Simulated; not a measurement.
# C₂H₅FSi: one molecule under many settings, part 2 of 2

Gaussian basis; the settings change from run to run. The steps go on from the part before.

### Step 7. HSE06/cc-pVTZ-DK

This run has D3(BJ) dispersion.

Contents of in.yaml:

```yaml
crystal:
  periodic: [false, false, false]
  atoms:
    - {symbol: C, position_ang: [0.423608, 1.216293, -0.907767]}
    - {symbol: C, position_ang: [0.640166, 0.237916, -0.043384]}
    - {symbol: F, position_ang: [1.893250, 0.046401, 0.432522]}
    - {symbol: Si, position_ang: [-0.631763, -0.966295, 0.630853]}
    - {symbol: H, position_ang: [1.224525, 1.866221, -1.242617]}
    - {symbol: H, position_ang: [-0.573414, 1.378467, -1.294519]}
    - {symbol: H, position_ang: [-1.939235, -0.626678, 0.017594]}
    - {symbol: H, position_ang: [-0.242310, -2.355664, 0.281707]}
    - {symbol: H, position_ang: [-0.706227, -0.842960, 2.108410]}
basis:
  gaussian: {orbitals: cc-pVTZ-DK}
hamiltonian: {xc: {name: HSE06}, dispersion: d3bj}
output: {forces: true}
```

Launch:

```sh
dft run in.yaml --threads 2 --pin off --events-out ev --progress --plain --max-ram 4352MiB
```

What it wrote (excerpt; [...] marks lines left out):

```text
Functional definition: HSE06
  name "HSE06"
  cite "Heyd, Scuseria & Ernzerhof, J. Chem. Phys. 118, 8207 (2003) doi:10.1063/1.1564060"
  cite "Krukau, Vydrov, Izmaylov & Scuseria, J. Chem. Phys. 125, 224106 (2006) doi:10.1063/1.2404663"
  cite "Heyd & Scuseria, J. Chem. Phys. 120, 7274 (2004) doi:10.1063/1.1668634"
  cite "Ernzerhof & Perdew, J. Chem. Phys. 109, 3313 (1998) doi:10.1063/1.476928"
  cite "Perdew, Burke & Ernzerhof, Phys. Rev. Lett. 77, 3865 (1996) doi:10.1103/PhysRevLett.77.3865"
  parent pbe
[...]
  # The whole range is PBE's own exchange, as in plane waves. The composition of these papers is wPBEh.
[...]
1079 factors; their error is unknown
102 factors; integrals over basis functions are off by at most 9.0e-7 eV
[...]
Total energy: -12761.82404396 eV, -468.9883833405 hartree
Relativity: scalar
Atom 0 at     0.423608     1.216293    -0.907767 Å, force    -0.017022     0.020841    -0.021562 eV/Å
Atom 1 at     0.640166     0.237916    -0.043384 Å, force     0.093058     0.058399    -0.024751 eV/Å
Atom 2 at     1.893250     0.046401     0.432522 Å, force    -0.031849    -0.004753    -0.004051 eV/Å
Atom 3 at    -0.631763    -0.966295     0.630853 Å, force    -0.018562    -0.015322     0.007950 eV/Å
Atom 4 at     1.224525     1.866221    -1.242617 Å, force    -0.012456    -0.018737     0.012341 eV/Å
Atom 5 at    -0.573414     1.378467    -1.294519 Å, force     0.019674    -0.005401     0.009383 eV/Å
Atom 6 at    -1.939235    -0.626678     0.017594 Å, force    -0.037840     0.004192    -0.013009 eV/Å
Atom 7 at    -0.242310    -2.355664     0.281707 Å, force     0.008622    -0.039642    -0.007385 eV/Å
Atom 8 at    -0.706227    -0.842960     2.108410 Å, force    -0.003623     0.000423     0.041084 eV/Å
Dipole moment:    -0.226594     0.068351    -0.113949 e Å
```

Wall time 3.5 s (2 threads of Arm Neoverse V2, shared host); peak memory 0.42 GiB.

Largest force 0.113 eV/Å, dipole 1.26 D.

### Step 8. PBE/cc-pVTZ

Options: unrestricted orbitals, coordinates scaled by 0.92.

Contents of in.yaml:

```yaml
crystal:
  periodic: [false, false, false]
  atoms:
    - {symbol: C, position_ang: [0.389719, 1.118989, -0.835145]}
    - {symbol: C, position_ang: [0.588953, 0.218883, -0.039914]}
    - {symbol: F, position_ang: [1.741790, 0.042689, 0.397921]}
    - {symbol: Si, position_ang: [-0.581222, -0.888992, 0.580384]}
    - {symbol: H, position_ang: [1.126563, 1.716924, -1.143208]}
    - {symbol: H, position_ang: [-0.527541, 1.268190, -1.190957]}
    - {symbol: H, position_ang: [-1.784096, -0.576544, 0.016186]}
    - {symbol: H, position_ang: [-0.222926, -2.167211, 0.259170]}
    - {symbol: H, position_ang: [-0.649729, -0.775524, 1.939737]}
basis:
  gaussian: {orbitals: cc-pVTZ}
magnetization: {spin_polarized: true, initial_magnetization: 0}
hamiltonian: {xc: {name: PBE}}
```

The command is unchanged.

What it wrote:

```text
Functional definition: PBE
  name "PBE"
  cite "Perdew, Burke & Ernzerhof, Phys. Rev. Lett. 77, 3865 (1996) doi:10.1103/PhysRevLett.77.3865"
  parent pbe
  parameter kappa = 0.804
  parameter beta = 0.06672455060314922
  exchange = pbe_x(kappa = kappa, mu = beta*pi^2/3)
  correlation = pbe_c(beta = beta)
1049 factors; their error is unknown
mean field evaluation 1: about -12729.2639 eV, gradient 4.8e1 eV
mean field evaluation 2: about -12716.8980 eV, gradient 6.4e1 eV
mean field evaluation 4: about -12739.0039 eV, gradient 7.9e0 eV
mean field evaluation 8: about -12739.2311 eV, gradient 2.5e-1 eV
mean field evaluation 16: about -12739.1914 eV, gradient 6.0e-5 eV
mean field -12739.19136859 eV, -468.1566478618 hartree, gradient 6.0e-5 eV, S^2 0.000000; 0 other end points of the search recorded, 0 dependent functions left out
reference -12739.19140504 eV, -468.1566492011 hartree; 20, 20 occupied and 174, 174 virtual orbitals, 1049 factors
Total energy: -12739.19140504 eV, -468.1566492011 hartree
```

Run time: 3 s. Hardware: 2 threads of Arm Neoverse V2, shared host.

⟨S²⟩ 0.000.

### Step 9. r2SCAN0/cc-pVTZ-DK

Set apart from the defaults: multiplicity 3, atoms shaken by 0.15 Å.

Contents of in.yaml:

```yaml
crystal:
  periodic: [false, false, false]
  atoms:
    - {symbol: C, position_ang: [0.412232, 1.505826, -1.053168]}
    - {symbol: C, position_ang: [0.414188, 0.359694, -0.258544]}
    - {symbol: F, position_ang: [2.065354, 0.122200, 0.189422]}
    - {symbol: Si, position_ang: [-0.579189, -0.728301, 0.515355]}
    - {symbol: H, position_ang: [1.156483, 1.864133, -1.307091]}
    - {symbol: H, position_ang: [-0.435166, 1.035335, -1.244390]}
    - {symbol: H, position_ang: [-2.126041, -0.252029, -0.070775]}
    - {symbol: H, position_ang: [-0.375500, -2.766427, 0.103086]}
    - {symbol: H, position_ang: [-0.546484, -0.663195, 2.238815]}
basis:
  gaussian: {orbitals: cc-pVTZ-DK}
magnetization: {spin_polarized: true, initial_magnetization: 2}
hamiltonian: {xc: {name: r2SCAN0}}
output: {forces: true}
```

The command is unchanged.

What it wrote (excerpt; [...] marks lines left out):

```text
Functional definition: r2SCAN0
  name "r2SCAN0"
  cite "Bursch, Neugebauer, Ehlert & Grimme, J. Chem. Phys. 156, 134105 (2022) doi:10.1063/5.0086040"
  cite "Furness, Kaplan, Ning, Perdew & Sun, J. Phys. Chem. Lett. 11, 8208 (2020) doi:10.1021/acs.jpclett.0c02405"
  cite "Furness, Kaplan, Ning, Perdew & Sun, J. Phys. Chem. Lett. 11, 9248 (2020) doi:10.1021/acs.jpclett.0c03077"
  parent r2scan
[...]
1079 factors; their error is unknown
[...]
mean field -12756.37700863 eV, -468.7882084843 hartree, gradient 2.7e-5 eV, S^2 2.055893; 2 other end points of the search recorded, 0 dependent functions left out
[...]
reference -12756.37701890 eV, -468.7882088616 hartree; 21, 19 occupied and 173, 175 virtual orbitals, 1079 factors
Total energy: -12756.37701890 eV, -468.7882088616 hartree
Relativity: scalar
Atom 0 at     0.412232     1.505826    -1.053168 Å, force    -9.204405    -4.377069     5.814610 eV/Å
Atom 1 at     0.414188     0.359694    -0.258544 Å, force     8.934937    -0.228929     3.104753 eV/Å
Atom 2 at     2.065354     0.122200     0.189422 Å, force    -3.905381     0.067343    -0.811112 eV/Å
Atom 3 at    -0.579189    -0.728301     0.515355 Å, force    -4.622885    -4.344605     3.295591 eV/Å
Atom 4 at     1.156483     1.864133    -1.307091 Å, force    11.955650     6.561227    -5.362812 eV/Å
Atom 5 at    -0.435166     1.035335    -1.244390 Å, force    -5.356156     0.726727    -4.721831 eV/Å
Atom 6 at    -2.126041    -0.252029    -0.070775 Å, force     2.310563    -0.796822     0.933773 eV/Å
Atom 7 at    -0.375500    -2.766427     0.103086 Å, force    -0.183981     2.626472     0.466729 eV/Å
Atom 8 at    -0.546484    -0.663195     2.238815 Å, force     0.071658    -0.234344    -2.719702 eV/Å
Dipole moment:    -0.441697     0.151841    -0.157657 e Å
```

Wall time 13 s (2 threads of Arm Neoverse V2, shared host); peak memory 0.53 GiB.

Largest force 14.654 eV/Å, dipole 2.37 D, ⟨S²⟩ 2.056.

### Step 10. CAM-B3LYP/aug-pcseg-2

This run has charge +1, multiplicity 2, atoms shaken by 0.15 Å, density fitting with cc-pVTZ-jkfit.

Contents of in.yaml:

```yaml
crystal:
  periodic: [false, false, false]
  atoms:
    - {symbol: C, position_ang: [0.493096, 1.129506, -0.875649]}
    - {symbol: C, position_ang: [0.544758, 0.254239, 0.244907]}
    - {symbol: F, position_ang: [2.148108, 0.126349, 0.292667]}
    - {symbol: Si, position_ang: [-0.705263, -0.870752, 0.587845]}
    - {symbol: H, position_ang: [1.296986, 1.733098, -1.333543]}
    - {symbol: H, position_ang: [-0.486985, 1.574722, -1.226934]}
    - {symbol: H, position_ang: [-1.910581, -0.857378, -0.158237]}
    - {symbol: H, position_ang: [-0.409602, -2.239409, 0.282123]}
    - {symbol: H, position_ang: [-0.660550, -0.909821, 1.857685]}
basis:
  gaussian: {orbitals: aug-pcseg-2, fitting: {mean_field: cc-pVTZ-jkfit}}
total_charge: 1
magnetization: {spin_polarized: true, initial_magnetization: 1}
hamiltonian: {xc: {name: CAM-B3LYP}}
```

Same command.

What it wrote (excerpt; [...] marks lines left out):

```text
Functional definition: CAM-B3LYP
  name "CAM-B3LYP"
  cite "Yanai, Tew & Handy, Chem. Phys. Lett. 393, 51 (2004) doi:10.1016/j.cplett.2004.06.011"
  cite "Iikura, Tsuneda, Yanai & Hirao, J. Chem. Phys. 115, 3540 (2001) doi:10.1063/1.1383587"
  cite "Becke, Phys. Rev. A 38, 3098 (1988) doi:10.1103/PhysRevA.38.3098"
  cite "Lee, Yang & Parr, Phys. Rev. B 37, 785 (1988) doi:10.1103/PhysRevB.37.785"
  cite "Vosko, Wilk & Nusair, Can. J. Phys. 58, 1200 (1980) doi:10.1139/p80-159"
[...]
  # Exact exchange under (alpha + beta erf(omega r))/r, Becke's under what is left of 1/r.
[...]
508 factors; integrals over basis functions are off by at most 8.1e-1 eV
508 factors; integrals over basis functions are off by at most 2.3e-2 eV
[...]
mean field -12736.37956893 eV, -468.0533161299 hartree, gradient 3.6e-5 eV, S^2 0.757336; 0 other end points of the search recorded, 0 dependent functions left out
reference -12736.37970545 eV, -468.0533211471 hartree; 20, 19 occupied and 283, 284 virtual orbitals, 508 factors
Total energy: -12736.37970545 eV, -468.0533211471 hartree
```

Run time: 13 s. Hardware: 2 threads of Arm Neoverse V2, shared host; peak memory 0.9 GiB.

⟨S²⟩ 0.757.

### Step 11. All runs side by side

```
                level  charge  multiplicity  geometry  functions  energy (eV)    time
  r2SCAN0/aug-cc-pVTZ       0             1   relaxed        303   -12747.254     8 s
          RPBE/6-31G*       0             1   relaxed         74   -12748.255  0.65 s
      wB97X-V/pcseg-2       0             1   relaxed        194   -12748.494    39 s
        revPBE0/6-31G       1             2   relaxed         50   -12732.657   1.6 s
         BLYP/cc-pVTZ       0             1    shaken        194   -12749.472    11 s
     HSE06/cc-pVTZ-DK       0             1   relaxed        194   -12761.824   3.5 s
          PBE/cc-pVTZ       0             1    scaled        194   -12739.191     3 s
   r2SCAN0/cc-pVTZ-DK       0             3    shaken        194   -12756.377    13 s
CAM-B3LYP/aug-pcseg-2       1             2    shaken        303   -12736.380    13 s
```

### Step 12. Results

This closing draws on all 2 parts.

```
                                         quantity                  value
                                             runs                      9
                                         quickest    RPBE/6-31G*, 0.65 s
                                          slowest  wB97X-V/pcseg-2, 39 s
spread of total energies, same state and geometry                14.6 eV
                  dipole, same state and geometry         1.00 to 1.26 D
```

In words: Run time spans a factor of 59, from RPBE/6-31G* to wB97X-V/pcseg-2. The jobs differ in tasks and options as well as level. Total energies at one charge and spin differ by 15 eV between levels, so only differences within one level mean anything. Some of these runs are scalar-relativistic and others not, which shifts the totals of all-electron atoms past neon by eV; core potentials, where a basis has them, take the core out of the total altogether. At the PBE0-D4/def2-TZVP geometry and in the same state, runs without warnings or point charges leave forces up to 0.94 eV/Å (RPBE/6-31G*), against 5.8 eV/Å where the atoms were moved.
